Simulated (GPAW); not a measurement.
# InPt (R-3m) in GPAW: settings compared

The runs below take InPt through single point, with RPBE, PBE.

Program: GPAW 26.7.0. These are calculated values, not measurements. Logs are shortened: lines on timing, memory, paths and dates and some standing lists are left out, and cuts for length are marked. The log counts tension as positive stress, the text compression.

**1. The crystal as given**

The structure is trigonal, space group R-3m (No. 166). Conventional cell: a = 3.165 Å, b = 3.165 Å, c = 12.986 Å, α = 90.00°, β = 90.00°, γ = 120.00°. Pt (site symmetry -3m) has 6 In at 2.83 Å and 6 Pt at 3.16 Å as nearest neighbours. In (site symmetry -3m) has 6 Pt at 2.83 Å and 6 In at 3.16 Å as nearest neighbours.

The cell comes from a database or a generator and needn't be the stable form of this composition.

**2. Single point, RPBE**

Contents of run.py:

```python
from ase.dft.bandgap import bandgap
from ase.io import read, write
from ase.units import GPa
from gpaw import GPAW, PW

atoms = read('InPt.xyz')

calc = GPAW(mode=PW(600),
            xc='RPBE',
            kpts={'size': (10, 10, 10), 'gamma': True},
            occupations={'name': 'methfessel-paxton', 'order': 0, 'width': 0.1},
            nbands=26,
            convergence={'density': 1e-05, 'energy': 1e-05},
            maxiter=150,
            txt='gpaw.txt')
atoms.calc = calc
energy = atoms.get_potential_energy()
forces = atoms.get_forces()
stress = atoms.get_stress()
calc.write('gs.gpw')
write('result.traj', atoms)
print(f'Energy: {energy:.6f} eV')
print('Forces (eV/A):')
print(forces.round(4))
print('Stress (GPa):', (stress / GPa).round(3))
print('Fermi level:', round(calc.get_fermi_level(), 4), 'eV')
print(f'Gap: {bandgap(calc)[0]:.4f} eV, direct: {bandgap(calc, direct=True)[0]:.4f} eV')
```

Contents of InPt.xyz:

```xyz
2
Lattice="1.5824430615 0.9136239275 4.3286344515 -1.5824430615 0.9136239275 4.3286344515 0.0000000000 -1.8272478551 4.3286344515" Properties=species:S:1:pos:R:3 pbc="T T T"
Pt     0.0000000000      0.0000000000      0.0000000000
In     0.0000000000     -0.0000000001      6.4929516772
```

Potentials or basis: the program's PAW data sets (release 1.2.1) made for this functional, pw.

The run is started by

```bash
$ OMP_NUM_THREADS=1 python run.py
```

gpaw.txt:

```text
__  _  _
 | _ |_)|_||  |
 |__||  | ||/\| - 26.7.0

Input parameters:
  mode=PW(ecut=600.0),
  convergence={'density': 1e-05, 'energy': 1e-05},
  kpts=MonkhorstPack(size=(10, 10, 10), gamma=True),
  maxiter=150,
  nbands=26,
  occupations=Occupations(name='methfessel-paxton', order=0, width=0.1),
  xc=XC(name='RPBE')

Diagonalizing LCAO Hamiltonian
Converting LCAO to pw mode

       In

       Pt

Atoms  # Å, Bohr magnetons
|   | symbol |        x |         y |        z |    initial magnetic moments |
|---|--------|----------|-----------|----------|-----------------------------|
| 0 |     Pt | 0.000000 |  0.000000 | 0.000000 | ( 0.0000,  0.0000,  0.0000) |
| 1 |     In | 0.000000 | -0.000000 | 6.492952 | ( 0.0000,  0.0000,  0.0000) |

Unit cell  # Å
| periodic |         x |         y |        z |  lengths |    angles |
|----------|-----------|-----------|----------|----------|-----------|
|      yes |  1.582443 |  0.913624 | 4.328634 | 4.698501 | 39.363752 |
|      yes | -1.582443 |  0.913624 | 4.328634 | 4.698501 | 39.363752 |
|      yes |  0.000000 | -1.827248 | 4.328634 | 4.698501 | 39.363752 |

Number of symmetries: 12
Symmetry operations  # r_c * U_cc + t_c -> r_c
|    | kind |            matrix            |
|----|------|------------------------------|
|  0 |  E   |  1, 0, 0,  0, 1, 0,  0, 0, 1 |
|  1 |  σ   |  1, 0, 0,  0, 0, 1,  0, 1, 0 |
|  2 |  σ   |  0, 1, 0,  1, 0, 0,  0, 0, 1 |
|  3 |  C3  |  0, 1, 0,  0, 0, 1,  1, 0, 0 |
|  4 |  C3  |  0, 0, 1,  1, 0, 0,  0, 1, 0 |
|  5 |  σ   |  0, 0, 1,  0, 1, 0,  1, 0, 0 |
|  6 |  C2  |  0, 0,-1,  0,-1, 0, -1, 0, 0 |
|  7 |  S6  |  0, 0,-1, -1, 0, 0,  0,-1, 0 |
|  8 |  S6  |  0,-1, 0,  0, 0,-1, -1, 0, 0 |
|  9 |  C2  |  0,-1, 0, -1, 0, 0,  0, 0,-1 |
| 10 |  C2  | -1, 0, 0,  0, 0,-1,  0,-1, 0 |
| 11 |  i   | -1, 0, 0,  0,-1, 0,  0, 0,-1 |

BZ-sampling:
  Number of BZ points: 1000
  Number of IBZ points: 116

  Monkhorst-Pack size: [10, 10, 10]
  Monkhorst-Pack shift: [0.05, 0.05, 0.05]

K-points  # in reciprocal-cell coordinates
|     |                                coordinates |     weight |
|-----|--------------------------------------------|------------|
|   0 | (  0.00000000,   0.00000000,   0.00000000) | 0.00100000 |
|   1 | (  0.10000000,   0.00000000,  -0.10000000) | 0.00600000 |
|   2 | (  0.10000000,   0.00000000,   0.00000000) | 0.00600000 |
|   3 | (  0.10000000,   0.10000000,  -0.10000000) | 0.00600000 |
|   4 | (  0.10000000,   0.10000000,   0.00000000) | 0.00600000 |
|   5 | (  0.10000000,   0.10000000,   0.10000000) | 0.00200000 |
|   6 | (  0.20000000,  -0.10000000,  -0.10000000) | 0.00600000 |
|   7 | (  0.20000000,   0.00000000,  -0.20000000) | 0.00600000 |
|   8 | (  0.20000000,   0.00000000,  -0.10000000) | 0.01200000 |
|   9 | (  0.20000000,   0.00000000,   0.00000000) | 0.00600000 |
| ... |                                            |            |
| 115 | (  0.50000000,   0.50000000,   0.50000000) | 0.00100000 |

Plane wave coefficients: 1278
Cutoff: 600.0 eV

Spin-components: 1 (collinear spins)
Bands:           26
Projectors:      12
Spin-degeneracy: 2
Datatype:        complex128

Parallelization:
  kpt:    1
  domain: 1
  band:   1

Density:
  Valence electrons: 29.0
  Components: 1
  Grid points: [27 27 27]
  Charge: 0.0  # |e|

Potential:
  Grid points: [27 27 27]

species:
  Pt:
    name:    Platinum
    Z:       78.0
    valence: 16
    core:    62
    charge:  0.0  # [|e|]
    compensation charges:
      type: gauss
      rc: 0.41  # [Å]
      lmax: 2
    cutoffs:
      filter: 2.26  # [Å]
      core: 2.26  # [Å]
    projectors
    | kind |    occ | energy [eV] | rcut [Å] |
    |------|--------|-------------|----------|
    |   6s |  1.000 |      -5.516 |    1.307 |
    |   5p |  6.000 |     -55.971 |    1.371 |
    |   6p |  0.000 |      -0.856 |    1.371 |
    |   5d |  9.000 |      -6.087 |    1.307 |
    |    s |        |      21.695 |    1.307 |
    |    d |        |      21.125 |    1.307 |

    Using partial waves for Pt as LCAO basis

  In:
    name:    Indium
    Z:       49.0
    valence: 13
    core:    36
    charge:  0.0  # [|e|]
    compensation charges:
      type: gauss
      rc: 0.36  # [Å]
      lmax: 2
    cutoffs:
      filter: 2.09  # [Å]
      core: 2.48  # [Å]
    projectors
    | kind |    occ | energy [eV] | rcut [Å] |
    |------|--------|-------------|----------|
    |   5s |  2.000 |      -8.122 |    1.185 |
    |   5p |  1.000 |      -2.465 |    1.244 |
    |   4d | 10.000 |     -18.638 |    1.148 |
    |    s |        |      19.089 |    1.185 |
    |    p |        |      24.746 |    1.244 |
    |    d |        |       8.573 |    1.148 |

    Using partial waves for In as LCAO basis

Reference energy: -660373.938681  # eV

eigensolver:
  PPCG
  Converge bands: occupied
  niter=2

density mixing:
  MSR1-Mixer
  Pratt-step length: 0.05
  Maximum mixing coefficient: 0.75
  Old densities: 10
  SVD Regularization: 0.005
  Good broyden scale: 1.0
  Trust region scale: 1.0
  Backstep threshold: 4.0
  History deletion threshold: 6.0
  Fourier metric: weight=20.0, sigma=0.015

occupation numbers:
  Methfessel-Paxton:
    width: 0.1000  # eV
    order: 0

poisson solver:
  ecut: 4800.0  # eV

xc functional:
  name: RPBE with 2 nearest neighbor stencil

convergence criteria:
- Maximum integral of absolute [dens]ity change: 1e-05 electrons / valence electron
- Maximum [total energy] change in last 3 cyles: 1e-05 eV / valence electron
- Maximum integral of absolute [eigenst]ate change: 4e-08 eV^2 / valence electron
maximum number of iterations: 150

SCF iterations
|iter     | |      energy | eigst |  dens |
|---------|-|-------------|-------|-------|
|iter:   1| |   -8.994858 | +0.05 |       |
|iter:   2| |   -8.923096 | -2.42 | -1.32 |
|iter:   3| |   -8.710422 | -2.21 | -1.37 |
|iter:   4| |   -8.706704 | -2.85 | -1.81 |
|iter:   5| |   -8.709096 | -3.35 | -2.26 |
|iter:   6| |   -8.708829 | -4.87 | -2.86 |
|iter:   7| |   -8.708880c| -5.73 | -3.43 |
|iter:   8| |   -8.708889c| -6.36 | -3.93 |
|iter:   9| |   -8.708890c| -8.01c| -4.67 |
|iter:  10| |   -8.708890c| -7.76c| -5.15c|

Converged in 10 steps
Energy contributions relative to reference atoms: (reference = -660373.938681)

Energy contributions:
  Kinetic:           7.305846
  Coulomb:          -6.960583
  Zero:             -0.409468
  External:          0.000000
  Xc:               -8.642454
  Entropy:          -0.004462
  Spinorbit:         0.000000
  ----------------------------
  Free energy:      -8.711121
  Extrapolated:     -8.708890

dipole moment: (-0.000000, 0.000000, -43.802010)  # |e|*Ang

Fermi level: 9.960
Eigenvalues  # (at kpt = [0.000, 0.000, 0.000])
| band index |      eig [eV] | occ [0-2] |
|------------|---------------|-----------|
|          0 |       -42.639 |     2.000 |
|        ... |               |           |
|          7 |        -4.455 |     2.000 |
|          8 |        -0.426 |     2.000 |
|          9 |         5.413 |     2.000 |
|         10 |         7.132 |     2.000 |
|         11 |         7.132 |     2.000 |
|         12 |         7.933 |     2.000 |
[... 8 lines left out ...]
|         21 |        25.369 |     0.000 |
|         22 |        26.189 |     0.000 |
|        ... |               |           |
|         25 |        31.346 |     0.000 |

No gap
No difference between direct/indirect transitions

Forces  # eV/Ang
|        x |        y |       z |
|----------|----------|---------|
|  0.00000 | -0.00000 | 0.00000 |  # Pt   0
| -0.00000 |  0.00000 | 0.00000 |  # In   1

Stress tensor  # eV/Ang^3
|         x |         y |         z |
|-----------|-----------|-----------|
| -0.012435 | -0.000000 | -0.000000 |
|  0.000000 | -0.012435 | -0.000000 |
| -0.000000 | -0.000000 | -0.019181 |

# Writing to gs.gpw (mode='')
```

Run time: 2.1 min. Hardware: 1 thread of Arm Neoverse V1, shared host; peak memory 0.24 GiB.

What came out:

```yaml
Free_energy: -8.7111 eV
Pressure: 2.4 GPa
Band_gap_on_the_k_mesh: none (metal or under the smearing width)
```

Stress tensor (GPa, compression positive):
```
1.99 0.00 0.00
0.00 1.99 0.00
0.00 0.00 3.07
```

Caveat: the program warned that so skewed a cell can give wrong results. The run has no spin-orbit coupling, so splittings on Pt are missing.

**3. Single point, PBE**

Changes to run.py since step 2:

```diff
@@ -2,4 +2,5 @@
 from ase.io import read, write
-from ase.units import GPa
+from ase.units import Bohr, GPa
 from gpaw import GPAW, PW
+from gpaw.elf import elf_from_dft_calculation
 
@@ -8,5 +9,5 @@
 calc = GPAW(mode=PW(600),
-            xc='RPBE',
+            xc='PBE',
             kpts={'size': (10, 10, 10), 'gamma': True},
-            occupations={'name': 'methfessel-paxton', 'order': 0, 'width': 0.1},
+            occupations={'name': 'methfessel-paxton', 'order': 0, 'width': 0.02},
             nbands=26,
@@ -27 +28,6 @@
 print(f'Gap: {bandgap(calc)[0]:.4f} eV, direct: {bandgap(calc, direct=True)[0]:.4f} eV')
+
+# fields on the real-space grid
+write('density.cube', atoms, data=calc.get_pseudo_density() * Bohr**3)
+write('potential.cube', atoms, data=calc.get_electrostatic_potential())
+write('elf.cube', atoms, data=elf_from_dft_calculation(calc).data)
```

InPt.xyz is that of step 2.

Potentials or basis: GPAW PAW data sets (gpaw-data 1.2.1), pw.

The run is started by

```bash
$ OMP_NUM_THREADS=1 python run.py
```

Wall time 2.2 min (1 thread of Arm Neoverse V1, shared host); peak memory 0.24 GiB.

The run converged. Its results:

```
Free energy            : -9.7460 eV
Pressure               : -0.9 GPa
Band gap on the k mesh : none (metal or under the smearing width)
```

Stress tensor (GPa, compression positive):
```
-1.10  0.00  0.00
 0.00 -1.10  0.00
 0.00  0.00 -0.47
```

Levels at points of the mesh, in eV from the Fermi level:
```tsv
k point	band 12	band 13	band 14	band 15	band 16	band 17	band 18	band 19
(0.00, 0.00, 0.00)	-2.82	-2.01	-2.01	-1.26	3.05	10.40	10.40	11.40
(0.50, 0.00, 0.00)	-3.70	-2.83	-0.97	0.37	3.38	4.70	8.27	9.01
(0.50, 0.50, 0.00)	-2.66	-2.26	-0.96	-0.47	0.85	3.54	5.18	9.96
(0.50, 0.50, 0.50)	-2.99	-2.99	-2.18	-2.18	10.99	11.67	12.17	12.17
```

Caveat: the program warned that so skewed a cell can give wrong results. Spin-orbit coupling is left out, which matters for the levels of Pt.

**4. For comparison**

An earlier run on the cell as given: functional PBE; potentials or basis GPAW PAW data sets (gpaw-data 1.2.1); cutoff 600 eV; basis pw; k mesh 10 × 10 × 10; occupations fermi-dirac, width 0.05 eV; no spin polarisation.

* Pressure: -0.8 GPa
* Band gap on the k mesh: none (metal or under the smearing width)
